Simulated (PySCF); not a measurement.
# C6H6BrN: NMR shifts at several levels of theory, part 2 of 2

PySCF 2.14.0. Atoms count from 0.

## 6. Shielding tensors: wB97X-D/pcSseg-1

The job: settings as JSON, then the geometry in Å.

```
{"job": {"kind": "nmr", "xc": "wB97X-D", "basis": "pcSseg-1", "pop": false}, "charge": 0, "multiplicity": 1}
N      2.557373     0.348315     0.476487
C      1.215426     0.590262     0.291669
C      0.744506     1.883016    -0.000402
C     -0.616738     2.122901    -0.140208
C     -1.553785     1.099933     0.001820
C     -1.078816    -0.177661     0.290377
Br    -2.311534    -1.597671     0.486395
C      0.277152    -0.446766     0.435910
H      3.203252     1.022156     0.089173
H      2.868477    -0.610228     0.400641
H      1.459254     2.702006    -0.113590
H     -0.960606     3.134889    -0.368079
H     -2.622054     1.286185    -0.108614
H      0.610525    -1.460879     0.664881
```

With the program's defaults for keys left out, this is: GIAO wB97X-D/pcSseg-1 NMR shielding, non-relativistic, gas phase.

Output:

```text
coarse grid: 58368 points
cycle   1  E = -2860.7630666656  dE =  4.488e-01  |g| = 7.552e-01  |ddm| = 3.897e+00
cycle   2  E = -2860.7878593279  dE = -2.479e-02  |g| = 4.195e-01  |ddm| = 7.224e-01
cycle   3  E = -2860.8092057221  dE = -2.135e-02  |g| = 1.208e-01  |ddm| = 3.437e-01
cycle   4  E = -2860.8124431651  dE = -3.237e-03  |g| = 3.826e-02  |ddm| = 1.381e-01
cycle   5  E = -2860.8127681824  dE = -3.250e-04  |g| = 7.864e-03  |ddm| = 4.339e-02
cycle   6  E = -2860.8127844326  dE = -1.625e-05  |g| = 2.242e-03  |ddm| = 1.555e-02
cycle   7  E = -2860.8127859733  dE = -1.541e-06  |g| = 8.952e-04  |ddm| = 4.045e-03
final grid: 123552 points
cycle   8  E = -2860.8127243095  dE = -1.799e-06  |g| = 1.247e-03  |ddm| = 4.657e-03
cycle   9  E = -2860.8127243124  dE = -2.838e-09  |g| = 1.225e-03  |ddm| = 2.113e-03
cycle  10  E = -2860.8127246348  dE = -3.225e-07  |g| = 1.512e-04  |ddm| = 1.123e-03
cycle  11  E = -2860.8127246409  dE = -6.077e-09  |g| = 5.944e-05  |ddm| = 1.884e-04
cycle  12  E = -2860.8127246423  dE = -1.345e-09  |g| = 1.509e-05  |ddm| = 1.111e-04
cycle  13  E = -2860.8127246424  dE = -1.019e-10  |g| = 8.252e-06  |ddm| = 3.095e-05
converged SCF energy = -2860.8127246424

GIAO shielding tensors (ppm)
atom      isotropic    diamagn.    paramagn.     s11        s22        s33       span
  0 N      192.580     316.815    -124.234    161.251    162.916    253.574     92.322
  1 C       30.103     253.582    -223.479    -62.601      3.352    149.557    212.158
  2 C       68.742     253.433    -184.691    -18.940     61.494    163.672    182.612
  3 C       47.049     254.272    -207.223    -64.635     34.847    170.936    235.571
  4 C       57.930     249.667    -191.737    -39.731     59.628    153.894    193.625
  5 C       40.382     254.510    -214.129    -61.728     55.887    126.986    188.714
  6 Br    2033.102    3122.428   -1089.327   1536.304   1611.192   2951.809   1415.505
  7 C       63.418     251.078    -187.661    -19.208     68.847    140.614    159.822
  8 H       28.286      30.142      -1.856     21.249     26.946     36.663     15.414
  9 H       28.264      31.599      -3.335     21.087     27.643     36.061     14.975
 10 H       24.971      30.302      -5.332     21.299     25.460     28.153      6.855
 11 H       24.235      28.487      -4.251     21.019     25.079     26.607      5.588
 12 H       24.569      30.085      -5.516     20.037     23.988     29.682      9.645
 13 H       24.696      31.739      -7.042     19.355     23.239     31.495     12.140
```

It took 28 s on 1 thread, shared host.

Key values: δ C1 154.4, C5 144.2, C3 137.5, C4 126.6, H11 7.14, H12 6.81 ppm.

## 7. Nuclear shieldings: CAM-B3LYP/pcSseg-1

Same as in step 6 but for these lines:

```diff
@@ -1,2 +1,2 @@
-{"job": {"kind": "nmr", "xc": "wB97X-D", "basis": "pcSseg-1", "pop": false}, "charge": 0, "multiplicity": 1}
+{"job": {"kind": "nmr", "xc": "CAM-B3LYP", "basis": "pcSseg-1", "pop": false}, "charge": 0, "multiplicity": 1}
 N      2.557373     0.348315     0.476487
```

Level: GIAO CAM-B3LYP/pcSseg-1 NMR shielding, non-relativistic, gas phase.

Output:

```text
coarse grid: 58368 points
cycle   1  E = -2860.7765495955  dE =  3.899e-01  |g| = 7.876e-01  |ddm| = 3.916e+00
cycle   2  E = -2860.7957109487  dE = -1.916e-02  |g| = 4.727e-01  |ddm| = 7.884e-01
cycle   3  E = -2860.8220756136  dE = -2.636e-02  |g| = 1.394e-01  |ddm| = 3.748e-01
cycle   4  E = -2860.8262526920  dE = -4.177e-03  |g| = 4.695e-02  |ddm| = 1.602e-01
cycle   5  E = -2860.8267414584  dE = -4.888e-04  |g| = 8.900e-03  |ddm| = 4.913e-02
cycle   6  E = -2860.8267604775  dE = -1.902e-05  |g| = 2.574e-03  |ddm| = 1.284e-02
cycle   7  E = -2860.8267620944  dE = -1.617e-06  |g| = 1.125e-03  |ddm| = 3.789e-03
final grid: 123552 points
cycle   8  E = -2860.8267456125  dE =  1.795e-07  |g| = 1.462e-03  |ddm| = 2.939e-03
cycle   9  E = -2860.8267451629  dE =  4.496e-07  |g| = 1.966e-03  |ddm| = 3.211e-03
cycle  10  E = -2860.8267461618  dE = -9.989e-07  |g| = 1.035e-04  |ddm| = 1.866e-03
cycle  11  E = -2860.8267461639  dE = -2.170e-09  |g| = 1.576e-05  |ddm| = 9.689e-05
cycle  12  E = -2860.8267461641  dE = -1.774e-10  |g| = 1.270e-05  |ddm| = 5.561e-05
converged SCF energy = -2860.8267461641

GIAO shielding tensors (ppm)
atom      isotropic    diamagn.    paramagn.     s11        s22        s33       span
  0 N      192.047     315.255    -123.208    158.967    160.058    257.117     98.150
  1 C       24.784     254.121    -229.337    -70.971     -2.916    148.240    219.211
  2 C       64.637     252.980    -188.343    -25.351     58.495    160.768    186.119
  3 C       42.461     253.796    -211.336    -72.366     30.973    168.775    241.141
  4 C       53.722     249.144    -195.422    -46.302     56.425    151.042    197.344
  5 C       34.438     254.656    -220.218    -70.375     48.786    124.903    195.278
  6 Br    2007.696    3122.581   -1114.885   1493.936   1578.150   2951.000   1457.064
  7 C       59.224     250.785    -191.561    -25.456     65.878    137.249    162.706
  8 H       28.280      30.062      -1.781     21.247     27.004     36.590     15.343
  9 H       28.259      31.508      -3.249     21.096     27.688     35.994     14.899
 10 H       24.967      30.291      -5.324     21.300     25.366     28.234      6.934
 11 H       24.244      28.459      -4.215     21.023     25.023     26.686      5.664
 12 H       24.578      30.086      -5.508     20.040     23.969     29.726      9.686
 13 H       24.686      31.852      -7.167     19.365     23.141     31.551     12.186
```

It took 28 s on 1 thread, shared host.

In short: δ C1 157.7, C5 148.0, C3 140.0, C4 128.7, H11 7.08, H12 6.75 ppm.

## 8. NMR shieldings: KT3/pcSseg-1

Same as in step 7 but for these lines:

```diff
@@ -1,2 +1,2 @@
-{"job": {"kind": "nmr", "xc": "CAM-B3LYP", "basis": "pcSseg-1", "pop": false}, "charge": 0, "multiplicity": 1}
+{"job": {"kind": "nmr", "xc": "KT3", "basis": "pcSseg-1", "pop": false}, "charge": 0, "multiplicity": 1}
 N      2.557373     0.348315     0.476487
```

Method: GIAO KT3/pcSseg-1 NMR shielding, non-relativistic, gas phase.

Output:

```text
coarse grid: 58368 points
cycle   1  E = -2874.5791158487  dE = -3.877e-02  |g| = 6.957e-01  |ddm| = 4.078e+00
cycle   2  E = -2874.4924203295  dE =  8.670e-02  |g| = 7.843e-01  |ddm| = 1.431e+00
cycle   3  E = -2874.6455881573  dE = -1.532e-01  |g| = 1.995e-01  |ddm| = 1.123e+00
cycle   4  E = -2874.6527402009  dE = -7.152e-03  |g| = 1.339e-01  |ddm| = 3.939e-01
cycle   5  E = -2874.6577010296  dE = -4.961e-03  |g| = 2.798e-02  |ddm| = 1.654e-01
cycle   6  E = -2874.6579341547  dE = -2.331e-04  |g| = 8.422e-03  |ddm| = 4.882e-02
cycle   7  E = -2874.6579444205  dE = -1.027e-05  |g| = 3.100e-03  |ddm| = 8.434e-03
cycle   8  E = -2874.6579466482  dE = -2.228e-06  |g| = 8.561e-04  |ddm| = 3.893e-03
final grid: 123552 points
cycle   9  E = -2874.6579355298  dE =  6.267e-07  |g| = 1.739e-03  |ddm| = 3.596e-03
cycle  10  E = -2874.6579320465  dE =  3.483e-06  |g| = 3.907e-03  |ddm| = 5.984e-03
cycle  11  E = -2874.6579363175  dE = -4.271e-06  |g| = 4.341e-04  |ddm| = 4.248e-03
cycle  12  E = -2874.6579363687  dE = -5.118e-08  |g| = 8.735e-05  |ddm| = 5.426e-04
cycle  13  E = -2874.6579363703  dE = -1.630e-09  |g| = 1.131e-05  |ddm| = 9.107e-05
cycle  14  E = -2874.6579363703  dE = -3.365e-11  |g| = 2.827e-06  |ddm| = 1.523e-05
converged SCF energy = -2874.6579363703

GIAO shielding tensors (ppm)
atom      isotropic    diamagn.    paramagn.     s11        s22        s33       span
  0 N      185.683     314.408    -128.725    153.601    155.958    247.491     93.890
  1 C       42.721     254.320    -211.599    -32.476     17.230    143.409    175.885
  2 C       78.217     251.550    -173.333      1.142     74.030    159.480    158.338
  3 C       59.488     252.275    -192.788    -37.939     52.667    163.735    201.674
  4 C       67.253     247.566    -180.313    -18.290     71.912    148.138    166.428
  5 C       50.650     253.780    -203.130    -32.820     65.795    118.974    151.794
  6 Br    1966.891    3127.309   -1160.419   1473.175   1536.760   2890.738   1417.563
  7 C       72.402     250.022    -177.620     -0.051     81.045    136.212    136.263
  8 H       28.298      30.214      -1.915     21.690     27.061     36.144     14.453
  9 H       28.280      31.745      -3.464     21.570     27.717     35.553     13.983
 10 H       25.292      30.711      -5.419     21.891     25.907     28.078      6.187
 11 H       24.593      28.895      -4.302     21.412     25.746     26.620      5.208
 12 H       24.866      30.621      -5.754     20.554     24.440     29.605      9.051
 13 H       24.992      32.548      -7.555     19.929     23.683     31.364     11.435
```

It took 28 s on 1 thread, shared host.

This run: δ C1 139.6, C5 131.7, C3 122.8, C4 115.1, H11 6.73, H12 6.45 ppm.

## 9. Run by run: NMR shifts

Shifts (ppm) of some atoms, chosen among heavy atoms and hydrogens apart, with basis size and wall time:

| run | C1 | C5 | C3 | H11 | H10 | N0 | Br6 | functions | time |
| --- | --- | --- | --- | --- | --- | --- | --- | --- | --- |
| BLYP/pcSseg-1 | 150.6 | 144.9 | 133.1 | 6.75 | 6.05 | 84.4 | 624 | 190 | 28 s |
| PBE/pcSseg-1 | 148.6 | 142.3 | 132.4 | 6.89 | 6.16 | 83.8 | 628 | 190 | 28 s |
| HF/pcSseg-1 | 158.2 | 146.7 | 141.3 | 7.39 | 6.55 | 59.0 | 388 | 190 | 12 s |
| wB97X-D/pcSseg-1 | 154.4 | 144.2 | 137.5 | 7.14 | 6.41 | 71.4 | 543 | 190 | 28 s |
| CAM-B3LYP/pcSseg-1 | 157.7 | 148.0 | 140.0 | 7.08 | 6.36 | 75.2 | 556 | 190 | 28 s |
| KT3/pcSseg-1 | 139.6 | 131.7 | 122.8 | 6.73 | 6.03 | 76.3 | 580 | 190 | 28 s |
| measured | – | 123.3 | – | – | – | – | – | – | – |

Measured: solution, CDCl3; Viesser, Ducati, Tormena, Autschbach, PCCP 2018 (ESI).

## 10. What came out

This closing draws on all 2 parts.

| quantity | value |
| --- | --- |
| point group | C1 |
| rotational constants (main isotopes) | 3.30, 0.77, 0.62 GHz |
| ¹³C shifts against TMS (BLYP/pcSseg-1) | 150.6, 144.9, 133.1, 123.8, 118.3, 112.6 ppm |
| ¹H shifts against TMS (BLYP/pcSseg-1, means over atoms taken as alike) | 6.75, 6.49, 6.37, 6.05, 3.00 ppm |
| ¹⁵N shifts against NH3 (BLYP/pcSseg-1) | 84.4 ppm |
| ⁷⁹Br shifts against HBr (BLYP/pcSseg-1) | 624 ppm |
| measured, and computed on the same scale | C5 δ 123.3, 144.9 ppm |
| range of the shift of Br6 | 388 to 628 ppm |

**Reading.** Single values in the summary come from the first run of each kind that ended normally (BLYP/pcSseg-1), which need not be the best level. Over 4 steps the energy fell by 0.033 eV; of the close pairs, C5–Br6 changed most, 1.910 to 1.891 Å. C5 stands next to heavy halogen, whose spin-orbit shielding this run leaves out, so the computed shift lies too far downfield, most of all for carbon beside Br or I. At BLYP/pcSseg-1: The widest tensor belongs to Br6: span 1524 ppm, with a paramagnetic part of -1235 ppm. The one measured ¹³C shift is missed by +21.6 ppm (computed less measured, unscaled). Vibration, temperature and solvent are missing from the calculation, and it holds one conformer, so part of the miss against the measured shifts is not the functional's. Beside Br or I the missing spin-orbit coupling can be the larger part. For the one measured ¹³C shift, KT3/pcSseg-1 misses least (8.4 ppm, 28 s) and CAM-B3LYP/pcSseg-1 most (24.7 ppm, 28 s); the quickest, HF/pcSseg-1, misses by 23.5 ppm in 12 s. Spin-orbit coupling is left out, which matters for shieldings and couplings at and beside the heavy atoms. One molecule ranks no method: errors cancel, and vibration and temperature are missing from all runs.
